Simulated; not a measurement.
# Ta4O: altered inputs and their outcomes, part 2 of 2

This session on Ta4O sets out to alter the input in ways that users do by mistake, and trace each outcome to its cause.

DFT PBE, scalar-relativistic, plane waves, PAW.

The input of step 2, to which the differences refer:

```yaml
crystal:
  lattice:
    - [3.257497, 0.0, 0.0]
    - [0.0, 3.257497, 0.0]
    - [0.0, 0.0, 7.409341]
  atoms:
    - { symbol: Ta, position: [0.0, 0.0, 0.5] }
    - { symbol: Ta, position: [0.5, 0.5, 0.783158] }
    - { symbol: Ta, position: [0.5, 0.5, 0.216842] }
    - { symbol: Ta, position: [0.0, 0.0, 0.0] }
    - { symbol: O, position: [0.5, 0.5, 0.5] }
basis:
  ecutwfc: 420
kpoints:
  mp_grid: { grid: [12, 12, 6] }
hamiltonian:
  xc: pbe
scf:
  occupations: { method: gaussian, width: 0.1 }
output:
  forces: true
  stress: true
  eigenvalues: true
  populations: true
  write_density: true
  write_potential: true
  elf: true
  volumetric_format: npy
```

## Step 4: The cure for trial 1

The input, input.yaml:

```yaml
crystal:
  lattice:
    - [3.257497, 0.0, 0.0]
    - [0.0, 3.257497, 0.0]
    - [0.0, 0.0, 7.409341]
  atoms:
    - { symbol: Ta, position: [-0.0431069379, 0.0532490306, 0.499716278] }
    - { symbol: Ta, position: [0.4864811606, 0.5229431957, 0.7463814684] }
    - { symbol: Ta, position: [0.5029277173, 0.4542939758, 0.2198485165] }
    - { symbol: Ta, position: [-0.0690684858, -0.0513193979, 0.0028443373] }
    - { symbol: O, position: [0.5037087513, 0.4583335547, 0.464647465] }
basis:
  ecutwfc: 420
kpoints:
  mp_grid: { grid: [6, 6, 4] }
hamiltonian:
  xc: pbe
scf:
  occupations: { method: gaussian, width: 0.1 }
output:
  forces: true
  stress: true
  eigenvalues: true
relax:
  adjacent_minimum: "off"
  f_tol: 0.005
  max_steps: 100
  cell: { stress_tol: 0.05 }
```

Command:

```
$ dft run input.yaml --threads 1 --pin off --max-ram 2560MiB --backend cpu --events-out ev --progress --plain --runs-dir out
```

Standard output:

```text
Warning: RAYON_NUM_THREADS=1 ignored (pool sized by the plan → 1); use --threads N
Engine: dft, x86_64-unknown-linux-gnu
Pseudopotentials: kind: paw
Pseudopotential: Ta, paw, valence charge 13, recommended cutoff 420 eV (normal), Ta.paw
Pseudopotential: O, paw, valence charge 6, recommended cutoff 420 eV (normal), O.paw
Functional definition: PBE
  parameter kappa = 0.804
  parameter beta = 0.06672455060314922
  exchange = pbe_x(kappa = kappa, mu = beta*pi^2/3)
  correlation = pbe_c(beta = beta)
Crystal: 5 atoms, lattice volume = 78.623 Å³
Basis set: ecut = 420 eV, 1569 PW (Γ), exchange–correlation on 48×48×100 points (8 copies of the dense FFT grid, shifted against one another)
Bands: 35, of which v1, the nominal top of the filled ones, is band 29 counted from 1 (28 counted from 0)
Symmetry: 1 space group operations
Space group: P1 (ITA 1), of the structure as read, at distance tolerance 4.3e-5 Å
k-points: 76 of 144 (time reversal used)
Non-local potential: Ta, projectors of the file, l = 0: 3, l = 1: 2, l = 2: 2, l = 3: 1
Non-local potential: O, projectors of the file, l = 0: 2, l = 1: 2, l = 2: 1
PAW form: soft (Blöchl's): semilocal exchange-correlation on the pseudo side does not see the compensation charge
PAW one-centre angular grid: Ta, 590 points (default); XC on 64 Gauss nodes
PAW one-centre angular grid: O, 110 points (default); XC on 64 Gauss nodes
Initial density: superposition of atomic densities (neutral atoms: chi_scale 0, normalization atom), corrected by the library's trained network
Initial wavefunctions: pseudopotential atomic-orbital guess
Functional: x = pbe(κ = 0.804, μ = 0.2195149727645171), c = pbe(β = 0.06672455060314922)
SCF iter   1: F=—  HF=-40295.096646 eV  |F-HF|=—  |Δ(HF+E_count)|=         —  Δρ=9.10e-3  dr2=1.32e-1  ethr=1.77e-3  ⟨swp⟩=4.4  Hψ=10599  notcnv=0
preconditioner: auto → Kerker (q_TF=auto, 2.593 Å⁻¹)  [metal: Δε(μ)=0.020 eV  Ē_g=5.589 eV  σ=0.100 eV  W_gap=0.11  n_scr=26 (ndim 8)  ℏωp=20.5 eV  f_vac=0.000  D(μ)=2.26/eV (n_scr^D=16)]
SCF iter   2: F=—  HF=-40295.084238 eV  |F-HF|=—  |Δ(HF+E_count)|=   1.24e-2  Δρ=4.21e-3  dr2=2.10e-2  ethr=2.27e-4  ⟨swp⟩=1.3  Hψ=3292  notcnv=0  defer=2
SCF iter   3: F=—  HF=-40295.081451 eV  |F-HF|=—  |Δ(HF+E_count)|=   2.79e-3  Δρ=1.91e-3  dr2=5.59e-3  ethr=3.63e-5  ⟨swp⟩=1.0  Hψ=2582  notcnv=0  defer=2
SCF iter   4: F=—  HF=-40295.080576 eV  |F-HF|=—  |Δ(HF+E_count)|=   8.74e-4  Δρ=4.29e-4  dr2=2.15e-4  ethr=9.64e-6  ⟨swp⟩=2.0  Hψ=3477  notcnv=0  defer=2
SCF iter   5: F=—  HF=-40295.080549 eV  |F-HF|=—  |Δ(HF+E_count)|=   2.77e-5  Δρ=1.75e-4  dr2=1.93e-5  ethr=3.71e-7  ⟨swp⟩=2.0  Hψ=3523  notcnv=0  defer=2
SCF iter   6: F=—  HF=-40295.080660 eV  |F-HF|=—  |Δ(HF+E_count)|=   1.11e-4  Δρ=3.32e-5  dr2=1.63e-6  ethr=3.33e-8  ⟨swp⟩=2.0  Hψ=4359  notcnv=0  defer=2
SCF iter   7: F=—  HF=-40295.080660 eV  |F-HF|=—  |Δ(HF+E_count)|=   6.12e-8  Δρ=9.13e-6  dr2=1.39e-7  ethr=2.81e-9  ⟨swp⟩=2.0  Hψ=3028  notcnv=0  defer=2
SCF iter   8: F=-40295.080660 eV  HF=-40295.080660 eV  |F-HF|=1.47e-8  |Δ(HF+E_count)|=   1.59e-8  Δρ=3.62e-6  dr2=1.82e-8  ethr=1.72e-10  ⟨swp⟩=9.4  Hψ=9844  notcnv=0
SCF 1 converged in 8 iterations: F = -40295.080660 eV  dr2 = 1.82e-8
relax step   1: F+E_penalty+E_count = -40295.08065991 eV  Δ(F+E_penalty+E_count) = +0.000e0 eV  max|allowed force component| = 5.702e0 eV/Å  Δτ_max = 0.0000 Å  P = +13.674 GPa  Ω = 78.623 Å³  (8 SCF iters, dr2 threshold 1.00e-7 eV, accepted)
Crystal: 5 atoms, lattice volume = 79.668 Å³
Basis set: ecut = 420 eV, 1603 PW (Γ), exchange–correlation on 48×48×100 points (8 copies of the dense FFT grid, shifted against one another)
Initial density: handed on by an earlier stage of this run
Initial wavefunctions: those handed on with the density
SCF iter   1: F=—  HF=-40296.663212 eV  |F-HF|=—  |Δ(HF+E_count)|=         —  Δρ=2.70e-2  dr2=2.47e0  ethr=3.10e-3  ⟨swp⟩=8.9  Hψ=11484  notcnv=0
preconditioner: auto → Kerker (q_TF=auto, 2.588 Å⁻¹)  [metal: Δε(μ)=0.016 eV  Ē_g=5.498 eV  σ=0.100 eV  W_gap=0.09  n_scr=26 (ndim 8)  ℏωp=20.4 eV  f_vac=0.000  D(μ)=3.57/eV (n_scr^D=36)]
SCF iter   2: F=—  HF=-40296.507595 eV  |F-HF|=—  |Δ(HF+E_count)|=   1.56e-1  Δρ=1.47e-2  dr2=7.91e-1  ethr=3.10e-3  ⟨swp⟩=1.0  Hψ=3268  notcnv=0
SCF iter   3: F=—  HF=-40296.423632 eV  |F-HF|=—  |Δ(HF+E_count)|=   8.40e-2  Δρ=2.14e-3  dr2=1.11e-2  ethr=1.36e-3  ⟨swp⟩=2.1  Hψ=3271  notcnv=0  defer=32
SCF iter   4: F=—  HF=-40296.421526 eV  |F-HF|=—  |Δ(HF+E_count)|=   2.11e-3  Δρ=7.70e-4  dr2=3.73e-4  ethr=1.92e-5  ⟨swp⟩=2.1  Hψ=3963  notcnv=0  defer=72
SCF iter   5: F=—  HF=-40296.421718 eV  |F-HF|=—  |Δ(HF+E_count)|=   1.92e-4  Δρ=1.78e-4  dr2=3.71e-5  ethr=6.43e-7  ⟨swp⟩=2.0  Hψ=3616  notcnv=0  defer=72
SCF iter   6: F=—  HF=-40296.421716 eV  |F-HF|=—  |Δ(HF+E_count)|=   2.32e-6  Δρ=4.64e-5  dr2=1.07e-6  ethr=6.40e-8  ⟨swp⟩=2.0  Hψ=3493  notcnv=0  defer=72
SCF iter   7: F=-40296.421716 eV  HF=-40296.421716 eV  |F-HF|=1.30e-8  |Δ(HF+E_count)|=   1.06e-7  Δρ=7.85e-6  dr2=4.07e-8  ethr=8.62e-10  ⟨swp⟩=10.4  Hψ=11130  notcnv=0
SCF 2 converged in 7 iterations: F = -40296.421716 eV  dr2 = 4.07e-8
relax step   2: F+E_penalty+E_count = -40296.42171587 eV  Δ(F+E_penalty+E_count) = -1.341e0 eV  max|allowed force component| = 2.413e0 eV/Å  Δτ_max = 0.1948 Å  P = +1.085 GPa  Ω = 79.668 Å³  energy of the carried Pulay correction = -1.271e-3 eV  (7 SCF iters, dr2 threshold 5.00e-7 eV, accepted)
Crystal: 5 atoms, lattice volume = 77.833 Å³
Basis set: ecut = 420 eV, 1549 PW (Γ), exchange–correlation on 48×48×100 points (8 copies of the dense FFT grid, shifted against one another)
SCF iter   1: F=—  HF=-40297.300819 eV  |F-HF|=—  |Δ(HF+E_count)|=         —  Δρ=3.58e-2  dr2=6.65e0  ethr=3.10e-3  ⟨swp⟩=8.6  Hψ=13055  notcnv=0
preconditioner: auto → Kerker (q_TF=auto, 2.598 Å⁻¹)  [metal: Δε(μ)=0.007 eV  Ē_g=5.573 eV  σ=0.100 eV  W_gap=0.04  n_scr=24 (ndim 8)  ℏωp=20.6 eV  f_vac=0.000  D(μ)=3.51/eV (n_scr^D=38)]
SCF iter   2: F=—  HF=-40296.842804 eV  |F-HF|=—  |Δ(HF+E_count)|=   4.58e-1  Δρ=1.35e-2  dr2=5.20e-1  ethr=3.10e-3  ⟨swp⟩=2.7  Hψ=3741  notcnv=0  defer=85
SCF iter   3: F=—  HF=-40296.785378 eV  |F-HF|=—  |Δ(HF+E_count)|=   5.74e-2  Δρ=7.29e-3  dr2=8.41e-2  ethr=8.96e-4  ⟨swp⟩=1.8  Hψ=2755  notcnv=0  defer=85
SCF iter   4: F=—  HF=-40296.764696 eV  |F-HF|=—  |Δ(HF+E_count)|=   2.07e-2  Δρ=1.54e-3  dr2=2.03e-3  ethr=1.45e-4  ⟨swp⟩=2.0  Hψ=3727  notcnv=0  defer=85
SCF iter   5: F=—  HF=-40296.764088 eV  |F-HF|=—  |Δ(HF+E_count)|=   6.08e-4  Δρ=4.12e-4  dr2=1.37e-4  ethr=3.50e-6  ⟨swp⟩=2.0  Hψ=3980  notcnv=0  defer=83
SCF iter   6: F=—  HF=-40296.764185 eV  |F-HF|=—  |Δ(HF+E_count)|=   9.78e-5  Δρ=8.28e-5  dr2=5.67e-6  ethr=2.36e-7  ⟨swp⟩=2.0  Hψ=3535  notcnv=0  defer=83
SCF iter   7: F=-40296.764185 eV  HF=-40296.764185 eV  |F-HF|=1.64e-7  |Δ(HF+E_count)|=   3.30e-7  Δρ=2.03e-5  dr2=3.53e-7  ethr=8.62e-10  ⟨swp⟩=11.8  Hψ=13091  notcnv=0
SCF 3 converged in 7 iterations: F = -40296.764185 eV  dr2 = 3.53e-7
relax step   3: F+E_penalty+E_count = -40296.76418489 eV  Δ(F+E_penalty+E_count) = -3.425e-1 eV  max|allowed force component| = 1.522e-1 eV/Å  Δτ_max = 0.1748 Å  P = +2.618 GPa  Ω = 77.833 Å³  energy of the carried Pulay correction = +9.708e-4 eV  (7 SCF iters, dr2 threshold 5.00e-7 eV, accepted)
[... 12 lines left out ...]
relax step   4: F+E_penalty+E_count = -40296.76096214 eV  Δ(F+E_penalty+E_count) = +3.223e-3 eV  max|allowed force component| = 2.848e-1 eV/Å  Δτ_max = 0.0523 Å  P = -5.154 GPa  Ω = 80.304 Å³  energy of the carried Pulay correction = -2.035e-3 eV  (8 SCF iters, dr2 threshold 5.00e-7 eV, rejected (line search))
[... 15 lines left out ...]
relax step   5: F+E_penalty+E_count = -40296.80152044 eV  Δ(F+E_penalty+E_count) = -3.734e-2 eV  max|allowed force component| = 3.350e-2 eV/Å  Δτ_max = 0.0443 Å  P = +1.102 GPa  Ω = 78.015 Å³  energy of the carried Pulay correction = +7.467e-4 eV  (10 SCF iters, accepted)
[... 10 lines left out ...]
relax step   6: F+E_penalty+E_count = -40296.80405961 eV  Δ(F+E_penalty+E_count) = -2.539e-3 eV  max|allowed force component| = 8.708e-3 eV/Å  Δτ_max = 0.0119 Å  P = +0.039 GPa  Ω = 78.345 Å³  energy of the carried Pulay correction = +3.409e-4 eV  (6 SCF iters, dr2 threshold 5.00e-7 eV, accepted)
[... 9 lines left out ...]
relax step   7: F+E_penalty+E_count = -40296.80411448 eV  Δ(F+E_penalty+E_count) = -5.487e-5 eV  max|allowed force component| = 1.342e-3 eV/Å  Δτ_max = 0.0009 Å  P = +0.004 GPa  Ω = 78.351 Å³  energy of the carried Pulay correction = +3.335e-4 eV  (5 SCF iters, dr2 threshold 3.86e-8 eV, accepted)
Initial wavefunctions: pseudopotential atomic-orbital guess (no wavefunctions were taken with the density)
iter 1 solved again at ethr=1.24e-8 eV; its pass at ethr=3.10e-3 eV (dr2=7.18e-6 eV) is discarded
SCF iter   1: F=—  HF=-40296.803724 eV  |F-HF|=—  |Δ(HF+E_count)|=         —  Δρ=3.59e-5  dr2=1.12e-7  ethr=1.24e-8  ⟨swp⟩=3.8  Hψ=18884  notcnv=0
preconditioner: auto → Kerker (q_TF=auto, 2.595 Å⁻¹)  [metal: Δε(μ)=0.089 eV  Ē_g=5.509 eV  σ=0.100 eV  W_gap=0.42  n_scr=26 (ndim 8)  ℏωp=20.6 eV  f_vac=0.000  D(μ)=2.08/eV (n_scr^D=16)]
SCF iter   2: F=—  HF=-40296.803781 eV  |F-HF|=—  |Δ(HF+E_count)|=   5.73e-5  Δρ=1.81e-5  dr2=3.83e-8  ethr=1.93e-10  ⟨swp⟩=3.0  Hψ=6158  notcnv=0
SCF iter   3: F=—  HF=-40296.803781 eV  |F-HF|=—  |Δ(HF+E_count)|=   2.60e-7  Δρ=9.18e-6  dr2=9.43e-9  ethr=6.60e-11  ⟨swp⟩=1.1  Hψ=2673  notcnv=0
SCF iter   4: F=—  HF=-40296.803782 eV  |F-HF|=—  |Δ(HF+E_count)|=   8.33e-8  Δρ=9.54e-7  dr2=1.38e-9  ethr=1.63e-11  ⟨swp⟩=2.0  Hψ=3306  notcnv=0
SCF iter   5: F=—  HF=-40296.803782 eV  |F-HF|=—  |Δ(HF+E_count)|=  7.28e-11  Δρ=3.66e-7  dr2=7.99e-11  ethr=2.38e-12  ⟨swp⟩=2.0  Hψ=3012  notcnv=0
SCF iter   6: F=-40296.803782 eV  HF=-40296.803782 eV  |F-HF|=7.28e-12  |Δ(HF+E_count)|=  8.00e-11  Δρ=1.54e-7  dr2=2.27e-11  ethr=1.00e-12  ⟨swp⟩=4.7  Hψ=8884  notcnv=0
SCF 8 converged in 6 iterations: F = -40296.803782 eV  dr2 = 2.27e-11
relax step   8: F+E_penalty+E_count = -40296.80378154 eV  Δ(F+E_penalty+E_count) = +3.329e-4 eV  max|allowed force component| = 1.246e-3 eV/Å  Δτ_max = 0.0000 Å  P = +0.006 GPa  Ω = 78.351 Å³  stress off target by 3.35e-2 GPa  SCF on the basis re-selected at this cell (its energy is not comparable with the rows above)  (6 SCF iters)
basis re-selected at this cell: Δ(F+E_penalty+E_count) = +3.329e-4 eV, ΔP = +0.002 GPa vs the last step (what re-selecting the basis moved, of the pressure what is left beyond the Pulay correction that the steps carried, after the strain that the cell walked since its last selection, with what the two solves' SCF thresholds leave and, on support functions, any second-order correction that the steps lacked; it is no measure of the basis error at this ecutwfc). This SCF's stress stands 3.35e-2 GPa from its target on what of the cell is left free (relax.cell.stress_tol is 5.00e-2 GPa) and its largest allowed force component is 1.25e-3 eV/Å (relax.f_tol is 5.00e-3 eV/Å): within both
SCF converged after 6 iterations
Free energy (F): -40296.803782 eV
Harris-Foulkes:  -40296.803782 eV  (|F-HF|=7.28e-12)
Internal energy: -40296.793361 eV  (E = F + TS)
E sigma→0 (E₀):  -40296.798571 eV
Entropy (-TS):   -0.010420 eV (-2.084 meV/atom)
Fermi energy:    18.863072 eV
--- Per-component energies (eV) ---
  E_band       = -410.622482
  E_kinetic    = 1641.069245
  E_local      = -2513.709838  (includes V_loc(G=0)·N_el)
  E_nonlocal   = 106.318556
  E_hartree    = 877.105837
  E_xc         = -947.701999
  E_vxc        = -910.579931  (∫ρ·V_xc dr)
  E_paw        = -33744.809073  (= ΣΔE_a)
  E_vpaw       = -487.935327  (= ΣTr[D̂ρ^β])
  E_aug_tail   = 0.003127  (compensation charges beyond the density's cutoff)
  E_ewald      = -5715.069215
  E_smearing   = -0.010420  (= −TS)
  E_closure    = -0.000000  (closes the sum)
  Σ components = -40296.803782   (vs F -40296.803782, Δ=0.00e0)
--- Forces (eV/Å), atoms counted from 1 ---
  atom   1  Ta     0.00022531    -0.00003245     0.00028286
  atom   2  Ta    -0.00014149     0.00010333    -0.00125034
  atom   3  Ta    -0.00009976    -0.00009507     0.00048820
  atom   4  Ta     0.00000118     0.00002816    -0.00000717
  atom   5  O      0.00001459    -0.00000408     0.00046279
  max |Σ_I F_I| component: 2.37e-5 eV/Å
--- Stress (GPa, compression-positive) ---
       -0.020954      -0.001810       0.000973
       -0.001810       0.005089      -0.002881
        0.000973      -0.002881       0.033174
  P = ⅓ Tr σ = 0.0058 GPa (0.058 kbar)
--- Band table (eV; the first three rows and the last of 76) ---
  k-point 0: bands = ["-50.0099", "-48.9385", "-48.9242", "-48.1804", "-16.5793", "-16.5787", "-16.2959", "-15.7598", "-15.6443", "-15.4396", "-15.4392", "-15.3091", "-15.3088", "-14.7586", "-14.4782", "-14.4781", "-3.2924", "10.5994", "11.3973", "11.9813", "11.9821", "14.4466", "14.6222", "14.6443", "16.2721", "17.2471", "18.3883", "18.3908", "18.7099", "19.4294", "19.8734", "19.8755", "20.1749", "20.5511", "20.5528"]
  k-point 1: bands = ["-50.0099", "-48.9388", "-48.9239", "-48.1804", "-16.5791", "-16.5785", "-16.3001", "-15.7580", "-15.6335", "-15.4441", "-15.4437", "-15.3044", "-15.3041", "-14.7685", "-14.4786", "-14.4785", "-3.2839", "10.2493", "11.9079", "11.9832", "11.9841", "13.8191", "14.7570", "15.0506", "15.7732", "17.8102", "18.3658", "18.3683", "18.9328", "19.5312", "19.6255", "19.6276", "20.2902", "20.4801", "20.9211"]
  k-point 2: bands = ["-50.0099", "-48.9390", "-48.9237", "-48.1804", "-16.5789", "-16.5783", "-16.3041", "-15.7565", "-15.6223", "-15.4483", "-15.4479", "-15.3000", "-15.2998", "-14.7786", "-14.4790", "-14.4788", "-3.2754", "10.0249", "11.9852", "11.9860", "12.5579", "13.1031", "15.0998", "15.2161", "15.3134", "18.2829", "18.3414", "18.3438", "19.0888", "19.4905", "19.4927", "19.7457", "19.9498", "20.5755", "20.9584"]
  k-point 75: bands = ["-49.9890", "-48.9102", "-48.9053", "-48.1712", "-16.8211", "-16.8210", "-16.1766", "-15.7723", "-15.7722", "-15.6548", "-15.5871", "-15.5046", "-15.5044", "-14.8601", "-14.5892", "-14.5891", "-3.0466", "10.7690", "11.0368", "11.0375", "15.0932", "15.5080", "15.5924", "15.5925", "16.0903", "17.0798", "17.0803", "18.8711", "18.8715", "20.6137", "20.7845", "20.7847", "21.8144", "22.1596", "23.2781"]
--- Relaxed structure (7 steps of the walk, 6 accepted, 1 SCFs on fresh bases) ---
  F+E_penalty+E_count = -40296.80378154 eV   max|allowed force component| = 1.246e-3 eV/Å   (the final SCF, on the basis selected at the relaxed cell)
  cell:  # Å, volume = 78.3505 Å³
    - [3.2499405555352947, 2.7496755945318535e-5, -3.670316461809553e-5]
    - [2.7496755945318535e-5, 3.2493397445565217, 0.0001053352042771599]
    - [-8.34831965876268e-5, 0.00023959022764844797, 7.419444828642393]
  atoms:
    - { symbol: Ta, position: [-0.023820359728215765, -0.012498463463819049, 0.48668290316855034] }
    - { symbol: Ta, position: [0.47619087889816647, 0.48750796990351825, 0.768555534688924] }
    - { symbol: Ta, position: [0.4761982738112902, 0.4874902208838842, 0.20482390732614975] }
    - { symbol: Ta, position: [-0.023803750113282476, -0.012501871469988953, -0.013310749180701322] }
    - { symbol: O, position: [0.4761771626320417, 0.48750250304640563, 0.48668646919707725] }
```

It took 4.2 min on 1 thread of AMD EPYC 7R43 (Zen 3), shared host; peak memory 0.47 GiB.

The steps of the relaxation:

```
step  energy from step 1 (eV/cell)  largest force component (eV/Å)  pressure (GPa)  volume (Å³)
   1                        0.0000                          5.7019           13.67        78.62
   2                       -1.3411                          2.4133            1.08        79.67
   3                       -1.6835                          0.1522            2.62        77.83
   4                       -1.6803                          0.2848           -5.15        80.30
   5                       -1.7209                          0.0335            1.10        78.01
   6                       -1.7234                          0.0087            0.04        78.34
   7                       -1.7235                          0.0013            0.00        78.35
   8                       -1.7231                          0.0012            0.01        78.35
```

Step 1 is the start. Step 8 repeats the geometry before it on a plane-wave basis chosen anew for that cell, so its energy need not be comparable with the rows above. Step 4 was tried and not accepted.

|  | before | after | change |
| --- | --- | --- | --- |
| a (Å) | 3.257 | 3.250 | -0.2 % |
| b (Å) | 3.257 | 3.249 | -0.3 % |
| c (Å) | 7.409 | 7.419 | +0.1 % |
| volume (Å³/atom) | 15.72 | 15.67 | -0.3 % |
| shortest distance (Å) | 1.814 | 2.091 | +15.3 % |
| space group (0.01 Å) | P1 | P4/mmm | changed |

Result: -8059.3597 eV/atom at zero smearing, volume 15.67 Å³/atom and no gap on the mesh.

## Step 5: Trial 2

Changes to input.yaml since step 2:

```diff
@@ -6,3 +6,3 @@
   atoms:
-    - { symbol: Ta, position: [0.0, 0.0, 0.5] }
+    - { symbol: Ta, position: [0.0, 0.0, 0.5], spin: 2.0 }
     - { symbol: Ta, position: [0.5, 0.5, 0.783158] }
@@ -24,5 +24,3 @@
   populations: true
-  write_density: true
-  write_potential: true
-  elf: true
-  volumetric_format: npy
+magnetization:
+  spin_polarized: false
```

Command:

```
$ dft run input.yaml --threads 1 --pin off --max-ram 2560MiB --backend cpu --events-out ev --progress --plain --runs-dir out
```

Standard output:

```text
Error: inconsistent input (magnetization.spin_polarized): false but per-atom `spin:`, `per_species`, `initial_magnetization`, `magnetic_field`, or `spin_locking` is set
```

Run time: 0.07 s. Hardware: 1 thread of AMD EPYC 7R43 (Zen 3), shared host; peak memory 0.04 GiB.

What went wrong: The input was turned down. The fault is starting moments without spin polarisation. Moments need two spin channels. The cure is the moments removed, as the crystal is non-magnetic.

## Step 6: Trial 3

Changes to input.yaml since step 2:

```diff
@@ -12,3 +12,3 @@
 basis:
-  ecutwfc: 420
+  ecutwfc: 90
 kpoints:
@@ -19,2 +19,3 @@
   occupations: { method: gaussian, width: 0.1 }
+  max_iter: 90
 output:
@@ -23,6 +24 @@
   eigenvalues: true
-  populations: true
-  write_density: true
-  write_potential: true
-  elf: true
-  volumetric_format: npy
```

Command:

```
$ dft run input.yaml --threads 1 --pin off --max-ram 2560MiB --backend cpu --events-out ev --progress --plain --runs-dir out
```

Standard output, cut to the lines that bear on the results:

```text
Warning: basis.ecutwfc = 90 eV is below the records' recommended 420 eV, and the density's cutoff is lower with it unless basis.ecutrho_ratio is high enough to keep the records' density cutoff: compare with a run at a higher cutoff
Warning: RAYON_NUM_THREADS=1 ignored (pool sized by the plan → 1); use --threads N
[...]
Pseudopotentials: kind: paw
Pseudopotential: Ta, paw, valence charge 13, recommended cutoff 420 eV (normal), Ta.paw
Pseudopotential: O, paw, valence charge 6, recommended cutoff 420 eV (normal), O.paw
Functional definition: PBE
[...]
Fermi energy:    20.934469 eV
[...]
--- Forces (eV/Å), atoms counted from 1 ---
  atom   1  Ta    -0.00000000    -0.00000000     0.00000000
  atom   2  Ta     0.00000000     0.00000000    -5.76149003
  atom   3  Ta     0.00000000     0.00000000     5.76149003
  atom   4  Ta    -0.00000000    -0.00000000     0.00000000
  atom   5  O      0.00000000     0.00000000     0.00000000
[...]
--- Stress (GPa, compression-positive) ---
       29.437005       0.000000       0.000000
        0.000000      29.437005       0.000000
        0.000000       0.000000     -12.102221
  P = ⅓ Tr σ = 15.5906 GPa (155.906 kbar)
--- Band table (eV; the first three rows and the last of 112) ---
[...]
```

Wall time 5 s (1 thread of AMD EPYC 7R43 (Zen 3), shared host); peak memory 0.37 GiB.

Cause: The run ends without an error, yet its numbers are not those of the crystal and state that were meant. The fault is a cutoff far under the potentials' need. The plane waves can't represent the pseudo-wavefunctions. It gives an energy at zero smearing 60.35 eV per atom above the sound run's, a pressure of 15.6 GPa against -0.8 and a largest force of 5.76 eV/Å against 0.06. The cure is the recommended cutoff.

## Step 7: What came out

What follows sums up all 2 parts.

| quantity | value |
| --- | --- |
| trial 1 | a relaxation cut at too few steps: not converged |
| trial 2 | starting moments without spin polarisation: refused |
| trial 3 | a cutoff far under the potentials' need: converged, wrong result |

In words: Of the 3 altered inputs in this session: 1 refused, 1 not converged or ended by an error and 1 finished with a wrong result. Those that finish are the dangerous kind: their numbers look like results, and only the log's warnings or a comparison with a sound run give them away. Spin-orbit coupling is left out for Ta. In some runs cutoff or mesh lie under the advised values, so their numbers carry a basis error.
